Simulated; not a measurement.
# CH on Pt (211), part 3 of 4

The task, for Pt: cut and relax a (211) slab, then compare the adsorption sites of CH.

DFT PBE, scalar-relativistic, plane waves, PAW.

### Step 5. Start: CH, hollow (nearest Pt)

Contents of input.yaml:

```yaml
crystal:
  lattice:
    - [5.6145890043, 0.0, 0.0]
    - [0.0, 6.876439088, 0.0]
    - [0.0, 0.0, 27.3935650643]
  atoms:
    - { symbol: Pt, position: [0.25, 0.6666666667, 0.3102918507] }
    - { symbol: Pt, position: [0.75, 0.6666666667, 0.3102918507] }
    - { symbol: Pt, position: [0.5, 0.3333333333, 0.339875299] }
    - { symbol: Pt, position: [0.0, 0.3333333333, 0.339875299] }
    - { symbol: Pt, position: [0.75, 0.0, 0.3694587474] }
    - { symbol: Pt, position: [0.25, 0.0, 0.3694587474] }
    - { symbol: Pt, position: [0.0, 0.6666666667, 0.3990421959] }
    - { symbol: Pt, position: [0.5, 0.6666666667, 0.3990421959] }
    - { symbol: Pt, position: [0.25, 0.3333333333, 0.4286256442] }
    - { symbol: Pt, position: [0.75, 0.3333333333, 0.4286256442] }
    - { symbol: Pt, position: [0.5, 0.0114412223, 0.4601859957] }
    - { symbol: Pt, position: [0.0, 0.0114412223, 0.4601859957] }
    - { symbol: Pt, position: [0.75, 0.6718638128, 0.4844303033] }
    - { symbol: Pt, position: [0.25, 0.6718638128, 0.4844303033] }
    - { symbol: Pt, position: [0.0, 0.3523262088, 0.5235197368] }
    - { symbol: Pt, position: [0.5, 0.3523262088, 0.5235197368] }
    - { symbol: Pt, position: [0.25, 0.0329291503, 0.5492035866] }
    - { symbol: Pt, position: [0.75, 0.0329291503, 0.5492035866] }
    - { symbol: Pt, position: [0.5, 0.7065577599, 0.5687027283] }
    - { symbol: Pt, position: [0.0, 0.7065577599, 0.5687027283] }
    - { symbol: C, position: [0.0, 0.2574720202, 0.5971765687] }
    - { symbol: H, position: [0.0, 0.2574720202, 0.6373319847] }
basis:
  ecutwfc: 420
kpoints:
  mp_grid: { grid: [5, 4, 1] }
hamiltonian:
  xc: pbe
scf:
  occupations: { method: gaussian, width: 0.1 }
output:
  forces: true
  eigenvalues: true
relax:
  adjacent_minimum: "off"
  f_tol: 0.03
  max_steps: 70
  constraints: [{ sites: [0, 1, 2, 3, 4, 5, 6, 7, 8, 9] }]
efield:
  axis: 3
  dipole_correction: true
```

Run with:

```sh
$ dft run input.yaml --threads 4 --pin off --max-ram 10240MiB --backend cpu --events-out ev --progress --plain --runs-dir out
```

The program printed:

```text
Warning: RAYON_NUM_THREADS=4 ignored (pool sized by the plan → 4); use --threads N
Engine: dft, aarch64-unknown-linux-gnu
Pseudopotentials: kind: paw
Pseudopotential: Pt, paw, valence charge 18, recommended cutoff 420 eV (normal), Pt.paw
Pseudopotential: C, paw, valence charge 4, recommended cutoff 420 eV (normal), C.paw
Pseudopotential: H, paw, valence charge 1, recommended cutoff 420 eV (normal), H.paw
Functional definition: PBE
  parameter kappa = 0.804
  parameter beta = 0.06672455060314922
  exchange = pbe_x(kappa = kappa, mu = beta*pi^2/3)
  correlation = pbe_c(beta = beta)
Crystal: 22 atoms, lattice volume = 1057.621 Å³
Basis set: ecut = 420 eV, 20695 PW (Γ), exchange–correlation on 80×96×384 points (8 copies of the dense FFT grid, shifted against one another)
Bands: 219, of which v1, the nominal top of the filled ones, is band 183 counted from 1 (182 counted from 0)
Symmetry: 2 space group operations
Space group: Pm (ITA 6), of the structure as read, at distance tolerance 1.0e-4 Å
k-points: 9 of 20 (time reversal used)
Non-local potential: Pt, projectors of the file, l = 0: 3, l = 1: 2, l = 2: 2, l = 3: 1
Non-local potential: C, projectors of the file, l = 0: 2, l = 1: 2, l = 2: 1
Non-local potential: H, projectors of the file, l = 0: 2, l = 1: 1
PAW form: soft (Blöchl's): semilocal exchange-correlation on the pseudo side does not see the compensation charge
PAW one-centre angular grid: Pt, 590 points (default); XC on 64 Gauss nodes
PAW one-centre angular grid: C, 110 points (default); XC on 64 Gauss nodes
PAW one-centre angular grid: H, 110 points (default); XC on 64 Gauss nodes
Initial density: superposition of atomic densities (neutral atoms: chi_scale 0, normalization atom), corrected by the library's trained network
Initial wavefunctions: pseudopotential atomic-orbital guess
Functional: x = pbe(κ = 0.804, μ = 0.2195149727645171), c = pbe(β = 0.06672455060314922)
SCF iter   1: F=—  HF=-250716.609958 eV  |F-HF|=—  |Δ(HF+E_count)|=         —  Δρ=7.80e-3  dr2=3.78e0  ethr=1.77e-3  p=0.151 e·Å  D=2.58e-2 V/Å  ΔV_dip=-0.71 eV  dr2_dipole=3.53e-1  V_vac-E_F(+/−)=4.40/5.11 eV  ⟨swp⟩=7.9  Hψ=8307  notcnv=0  defer=99
efield: sawtooth ramp at fractional position 0.9238 (placed from the atoms, in the widest stretch of the axis that holds none; the zero of the levels goes with the place), width 0.1000; the density the first Hamiltonian is built on has a dipole p = 0.151 e·Å; the dipole correction subtracts the counter field D = 2.58e-2 V/Å, which shifts the + side's vacuum level by -0.71 eV against the − side's; the planar-averaged density in the ramp window peaks in size at 5.1e-6 e/Å³
preconditioner: auto → LDOS  [metal: Δε(μ)=0.005 eV  Ē_g=6.709 eV  σ=0.100 eV  W_gap=0.03  n_scr=210 (ndim 8)  ℏωp=16.3 eV  f_vac=0.634  D(μ)=35.16/eV (n_scr^D=268)  β→1.0]
SCF iter   2: F=—  HF=-250716.530967 eV  |F-HF|=—  |Δ(HF+E_count)|=   7.90e-2  Δρ=4.19e-3  dr2=2.96e-1  ethr=1.04e-3  p=0.141 e·Å  D=2.42e-2 V/Å  ΔV_dip=-0.66 eV  dr2_dipole=1.44e-2  V_vac-E_F(+/−)=4.78/5.44 eV  ⟨swp⟩=2.0  Hψ=2343  notcnv=0  defer=216
SCF iter   3: F=—  HF=-250716.518340 eV  |F-HF|=—  |Δ(HF+E_count)|=   1.26e-2  Δρ=1.97e-3  dr2=1.90e-1  ethr=8.12e-5  p=0.153 e·Å  D=2.62e-2 V/Å  ΔV_dip=-0.72 eV  dr2_dipole=3.63e-5  V_vac-E_F(+/−)=4.67/5.39 eV  ⟨swp⟩=2.2  Hψ=3180  notcnv=0  defer=216
SCF iter   4: F=—  HF=-250716.498186 eV  |F-HF|=—  |Δ(HF+E_count)|=   2.02e-2  Δρ=7.19e-4  dr2=1.48e-2  ethr=5.22e-5  p=0.150 e·Å  D=2.57e-2 V/Å  ΔV_dip=-0.71 eV  dr2_dipole=5.39e-4  V_vac-E_F(+/−)=4.74/5.45 eV  ⟨swp⟩=2.0  Hψ=2669  notcnv=0  defer=216
SCF iter   5: F=—  HF=-250716.497467 eV  |F-HF|=—  |Δ(HF+E_count)|=   7.19e-4  Δρ=3.23e-4  dr2=4.15e-3  ethr=4.05e-6  p=0.150 e·Å  D=2.57e-2 V/Å  ΔV_dip=-0.70 eV  dr2_dipole=2.55e-4  V_vac-E_F(+/−)=4.74/5.45 eV  ⟨swp⟩=2.1  Hψ=2987  notcnv=0  defer=179
SCF iter   6: F=—  HF=-250716.497476 eV  |F-HF|=—  |Δ(HF+E_count)|=   9.42e-6  Δρ=1.33e-4  dr2=7.43e-4  ethr=1.14e-6  p=0.150 e·Å  D=2.57e-2 V/Å  ΔV_dip=-0.70 eV  dr2_dipole=3.63e-5  V_vac-E_F(+/−)=4.75/5.45 eV  ⟨swp⟩=1.4  Hψ=1958  notcnv=0  defer=179
SCF iter   7: F=—  HF=-250716.497474 eV  |F-HF|=—  |Δ(HF+E_count)|=   2.32e-6  Δρ=5.32e-5  dr2=6.79e-5  ethr=2.04e-7  p=0.150 e·Å  D=2.57e-2 V/Å  ΔV_dip=-0.70 eV  dr2_dipole=1.20e-6  V_vac-E_F(+/−)=4.75/5.45 eV  ⟨swp⟩=2.0  Hψ=2529  notcnv=0  defer=179
SCF iter   8: F=-250716.497487 eV  HF=-250716.497495 eV  |F-HF|=8.70e-6  |Δ(HF+E_count)|=   2.14e-5  Δρ=2.44e-5  dr2=1.78e-5  ethr=6.16e-9  p=0.150 e·Å  D=2.56e-2 V/Å  ΔV_dip=-0.70 eV  dr2_dipole=1.16e-7  V_vac-E_F(+/−)=4.75/5.45 eV  ⟨swp⟩=19.2  Hψ=9913  notcnv=0
SCF 1 converged in 8 iterations: F = -250716.497487 eV  dr2 = 1.78e-5
relax step   1: F+E_penalty+E_count = -250716.49748665 eV  Δ(F+E_penalty+E_count) = +0.000e0 eV  max|allowed force component| = 4.405e0 eV/Å  Δτ_max = 0.0000 Å  (8 SCF iters, dr2 threshold 2.25e-5 eV, accepted)
[... from here on, the SCF cycles and remarks between the steps are left out ...]
relax step   2: F+E_penalty+E_count = -250717.77250863 eV  Δ(F+E_penalty+E_count) = -1.275e0 eV  max|allowed force component| = 2.460e0 eV/Å  Δτ_max = 0.1947 Å  (6 SCF iters, dr2 threshold 1.00e-4 eV, accepted)
relax step   3: F+E_penalty+E_count = -250718.52066904 eV  Δ(F+E_penalty+E_count) = -7.482e-1 eV  max|allowed force component| = 1.670e0 eV/Å  Δτ_max = 0.1992 Å  (6 SCF iters, dr2 threshold 1.00e-4 eV, accepted)
relax step   4: F+E_penalty+E_count = -250718.71364619 eV  Δ(F+E_penalty+E_count) = -1.930e-1 eV  max|allowed force component| = 7.867e-1 eV/Å  Δτ_max = 0.1921 Å  (7 SCF iters, dr2 threshold 1.00e-4 eV, accepted)
relax step   5: F+E_penalty+E_count = -250718.70459040 eV  Δ(F+E_penalty+E_count) = +9.056e-3 eV  max|allowed force component| = 1.182e0 eV/Å  Δτ_max = 0.1879 Å  (7 SCF iters, dr2 threshold 1.00e-4 eV, rejected (line search))
relax step   6: F+E_penalty+E_count = -250718.74706542 eV  Δ(F+E_penalty+E_count) = -3.342e-2 eV  max|allowed force component| = 7.930e-2 eV/Å  Δτ_max = 0.0893 Å  (12 SCF iters, accepted)
relax step   7: F+E_penalty+E_count = -250718.74802668 eV  Δ(F+E_penalty+E_count) = -9.613e-4 eV  max|allowed force component| = 4.542e-2 eV/Å  Δτ_max = 0.0197 Å  (8 SCF iters, accepted)
relax step   8: F+E_penalty+E_count = -250718.74811968 eV  Δ(F+E_penalty+E_count) = -9.301e-5 eV  max|allowed force component| = 3.870e-3 eV/Å  Δτ_max = 0.0035 Å  (6 SCF iters, accepted)
SCF converged after 6 iterations
Free energy (F): -250718.748120 eV
Harris-Foulkes:  -250718.748120 eV  (|F-HF|=7.48e-8)
Internal energy: -250718.575332 eV  (E = F + TS)
E sigma→0 (E₀):  -250718.661726 eV
Entropy (-TS):   -0.172788 eV (-7.854 meV/atom)
Fermi energy:    2.997061 eV
Dipole field:    D = 0.017685 V/Å  (p = 0.103367 e·Å, saw-weighted, corrected)
Work function:   Φ+ = 4.9876 eV   Φ− = 5.4721 eV
Levels:          The Fermi level and band energies are counted from a zero that moves with the ramp; work functions are not
--- Per-component energies (eV) ---
  E_band       = -9770.124010
  E_kinetic    = 12824.422589
  E_local      = -726365.214782  (includes V_loc(G=0)·N_el)
  E_nonlocal   = 4031.457933
  E_hartree    = 355806.458220
  E_xc         = -5272.650298
  E_vxc        = -6099.880603  (∫ρ·V_xc dr)
  E_paw        = -189180.227937  (= ΣΔE_a)
  E_vpaw       = -5778.785929  (= ΣTr[D̂ρ^β])
  E_aug_tail   = 0.002691  (compensation charges beyond the density's cutoff)
  E_efield     = 0.000914  (sawtooth field / dipole correction)
  E_vefield    = 4.915115  (∫n·V_field dr)
  E_ewald      = 297437.175338
  E_smearing   = -0.172788  (= −TS)
  E_closure    = 0.000000  (closes the sum)
  Σ components = -250718.748120   (vs F -250718.748120, Δ=0.00e0)
--- Forces (eV/Å), atoms counted from 1 ---
  atom   1  Pt     0.00895587    -0.30182654     0.92814952
  atom   2  Pt    -0.00895587    -0.30182654     0.92814952
  atom   3  Pt     0.00000000    -0.14226582    -0.28201319
  atom   4  Pt     0.00000000    -0.13206732    -0.13855031
  atom   5  Pt    -0.07130557     0.18806141    -0.64331716
  atom   6  Pt     0.07130557     0.18806141    -0.64331716
  atom   7  Pt     0.00000000     0.44155444    -0.30827322
  atom   8  Pt     0.00000000     0.53553660    -0.18196541
  atom   9  Pt    -0.08045020    -0.23786688     0.16905215
  atom  10  Pt     0.08045020    -0.23786688     0.16905215
  atom  11  Pt     0.00000000     0.00064504     0.00056115
  atom  12  Pt     0.00000000     0.00123507     0.00068258
  atom  13  Pt    -0.00095838     0.00032300     0.00119839
  atom  14  Pt     0.00095838     0.00032300     0.00119839
  atom  15  Pt     0.00000000    -0.00003662     0.00224063
  atom  16  Pt     0.00000000     0.00076878     0.00143072
  atom  17  Pt    -0.00144416    -0.00365881     0.00003101
  atom  18  Pt     0.00144416    -0.00365881     0.00003101
  atom  19  Pt     0.00000000     0.00169747    -0.00210850
  atom  20  Pt     0.00000000     0.00050922    -0.00074695
  atom  21  C      0.00000000     0.00185454    -0.00386967
  atom  22  H      0.00000000     0.00037797     0.00237798
  max |Σ_I F_I| component: 1.26e-4 eV/Å
--- Band table (eV; the first three rows and the last of 9) ---
  k-point 0: bands = ["-95.5748", "-95.4651", "-95.4547", "-95.4544", "-95.4423", "-95.4342", "-95.4261", "-95.2363", "-95.2269", "-95.0893", "-95.0621", "-95.0544", "-95.0524", "-95.0274", "-94.8556", "-94.8509", "-94.8074", "-94.6990", "-94.5403", "-94.5311", "-50.1704", "-50.0205", "-49.9783", "-49.8392", "-49.8285", "-49.8144", "-49.7562", "-49.7003", "-49.6978", "-49.6792", "-49.6780", "-49.6525", "-49.6428", "-49.6260", "-49.6156", "-49.6102", "-49.5944", "-49.5922", "-49.5667", "-49.5381", "-49.5336", "-49.5009", "-49.4473", "-49.4367", "-49.4291", "-49.3996", "-49.3985", "-49.3714", "-49.3676", "-49.3613", "-49.3364", "-49.3278", "-49.3225", "-49.2862", "-49.2602", "-49.2360", "-49.2319", "-49.2316", "-49.2104", "-49.2058", "-49.1846", "-49.1611", "-49.1482", "-49.1406", "-49.0800", "-49.0704", "-49.0670", "-49.0598", "-48.9897", "-48.9761", "-48.9722", "-48.9148", "-48.8318", "-48.7739", "-48.7705", "-48.7641", "-48.7552", "-48.7416", "-48.6328", "-48.6185", "-9.7030", "-6.0020", "-4.8428", "-4.2221", "-3.6293", "-3.5881", "-3.3403", "-3.2539", "-3.2292", "-3.1048", "-3.0538", "-2.9758", "-2.9489", "-2.9327", "-2.8789", "-2.6255", "-2.5230", "-2.5104", "-2.4198", "-2.3982", "-2.3768", "-2.2023", "-2.0763", "-1.9659", "-1.8224", "-1.6900", "-1.5298", "-1.5241", "-1.4326", "-1.3427", "-1.0581", "-1.0188", "-0.9515", "-0.8999", "-0.8784", "-0.8146", "-0.7569", "-0.7057", "-0.6801", "-0.6160", "-0.6029", "-0.5649", "-0.4180", "-0.3755", "-0.3392", "-0.2815", "-0.2045", "-0.1812", "-0.1478", "-0.0449", "0.0232", "0.0661", "0.0993", "0.1331", "0.1880", "0.2468", "0.2492", "0.3338", "0.3352", "0.3847", "0.4028", "0.5796", "0.6767", "0.7261", "0.8139", "0.8633", "0.9341", "0.9997", "1.0496", "1.1556", "1.1703", "1.2270", "1.2693", "1.3749", "1.4130", "1.6406", "1.6758", "1.7088", "1.7442", "1.7554", "1.7671", "1.8923", "2.0053", "2.0732", "2.2671", "2.2893", "2.3261", "2.3472", "2.4470", "2.5623", "2.6097", "2.6901", "2.6999", "2.7121", "2.7570", "2.8762", "2.9223", "2.9755", "3.0021", "3.0897", "3.1245", "3.1588", "3.1904", "3.2029", "3.4022", "3.4590", "3.4917", "3.5852", "3.7467", "4.0545", "4.2002", "4.5339", "5.0122", "5.0483", "5.2243", "5.4902", "5.5707", "5.7391", "6.0922", "6.2206", "6.5277", "6.9668", "6.9914", "7.2764", "7.4565", "7.7122", "7.8762", "8.1990", "8.2560", "8.3977", "8.6521", "9.0164", "9.1846", "9.2008", "9.3261", "9.8560", "9.9279", "9.9814", "10.2305"]
[... 3 lines left out ...]
--- Relaxed structure (8 steps of the walk, 7 accepted, 0 SCFs on fresh bases) ---
  F+E_penalty+E_count = -250718.74811968 eV   max|allowed force component| = 3.870e-3 eV/Å
  atoms:
    - { symbol: Pt, position: [0.25, 0.6666666666999999, 0.3102918506999999] }
    - { symbol: Pt, position: [0.7499999999999999, 0.6666666666999999, 0.3102918506999999] }
    - { symbol: Pt, position: [0.5, 0.3333333332999999, 0.33987529899999996] }
    - { symbol: Pt, position: [0.0, 0.3333333332999999, 0.33987529899999996] }
    - { symbol: Pt, position: [0.7499999999999999, 0.0, 0.36945874739999995] }
    - { symbol: Pt, position: [0.25, 0.0, 0.36945874739999995] }
    - { symbol: Pt, position: [0.0, 0.6666666666999999, 0.39904219589999995] }
    - { symbol: Pt, position: [0.5, 0.6666666666999999, 0.39904219589999995] }
    - { symbol: Pt, position: [0.25, 0.3333333332999999, 0.4286256441999999] }
    - { symbol: Pt, position: [0.7499999999999999, 0.3333333332999999, 0.4286256441999999] }
    - { symbol: Pt, position: [0.5, 0.011944599511838174, 0.4618741676792041] }
    - { symbol: Pt, position: [0.0, 0.011466549869414462, 0.4603630525827572] }
    - { symbol: Pt, position: [0.7514068377060086, 0.6730273834799999, 0.484567842379519] }
    - { symbol: Pt, position: [0.24859316229399134, 0.6730273834799999, 0.484567842379519] }
    - { symbol: Pt, position: [0.0, 0.34816373081254337, 0.5252570278448091] }
    - { symbol: Pt, position: [0.5, 0.3500796852490375, 0.519959370584656] }
    - { symbol: Pt, position: [0.2570454695005427, 0.023815051773607217, 0.5549314155619622] }
    - { symbol: Pt, position: [0.7429545304994573, 0.023815051773607217, 0.5549314155619622] }
    - { symbol: Pt, position: [0.5, 0.6934221055309275, 0.5693118754809673] }
    - { symbol: Pt, position: [0.0, 0.694268192408209, 0.5695255704963446] }
    - { symbol: C, position: [0.0, 0.17905882975216703, 0.5848985677275004] }
    - { symbol: H, position: [0.0, 0.2363541316113325, 0.6222657477963967] }
```

It took 21 min on 4 threads of Arm Neoverse N1, shared host; peak memory 4.6 GiB.

The steps of the relaxation:

```csv
step,energy from step 1 (eV/cell),largest force component (eV/Å)
1,0.0000,4.4051
2,-1.2750,2.4595
3,-2.0232,1.6703
4,-2.2162,0.7867
5,-2.2071,1.1819
6,-2.2496,0.0793
7,-2.2505,0.0454
8,-2.2506,0.0039
```

Step 1 is the start. Step 5 was tried and not accepted.

This gives work function 4.99 eV (top face), 5.47 eV (bottom face); dipole along +c 0.103 e·Å per cell.

Plane-averaged electrostatic potential energy of an electron across the slab, counted from the Fermi level:

(z (Å), V (eV)): (2.57, 5.47), (2.85, 5.47), (3.42, 5.47), (3.71, 5.47), (4.28, 5.47), (4.57, 5.47), (5.14, 5.47), (5.42, 5.47), (5.99, 5.45), (6.28, 5.42), (6.56, 5.35), (7.13, 4.88), (7.42, 4.12), (7.99, -1.62), (8.28, -5.27), (8.85, -10.43), (9.13, -10.71), (9.70, -11.50), (9.99, -11.15), (10.56, -11.72), (10.84, -11.15), (11.13, -11.37), (11.70, -10.60), (11.98, -10.70), (12.56, -11.97), (12.84, -13.14), (13.41, -10.39), (13.70, -9.20), (14.27, -8.96), (14.55, -10.74), (14.84, -13.05), (15.41, -15.47), (15.69, -13.41), (16.26, -2.55), (16.55, 1.87), (17.12, 3.93), (17.41, 4.54), (17.98, 4.91), (18.26, 4.96), (18.83, 4.98), (19.12, 4.98), (19.40, 4.99), (19.97, 4.99), (20.26, 4.99), (20.83, 4.99), (21.12, 4.99), (21.69, 4.99), (21.97, 4.99), (22.54, 4.99), (22.83, 4.99)

(Continued in part 4 of 4.)
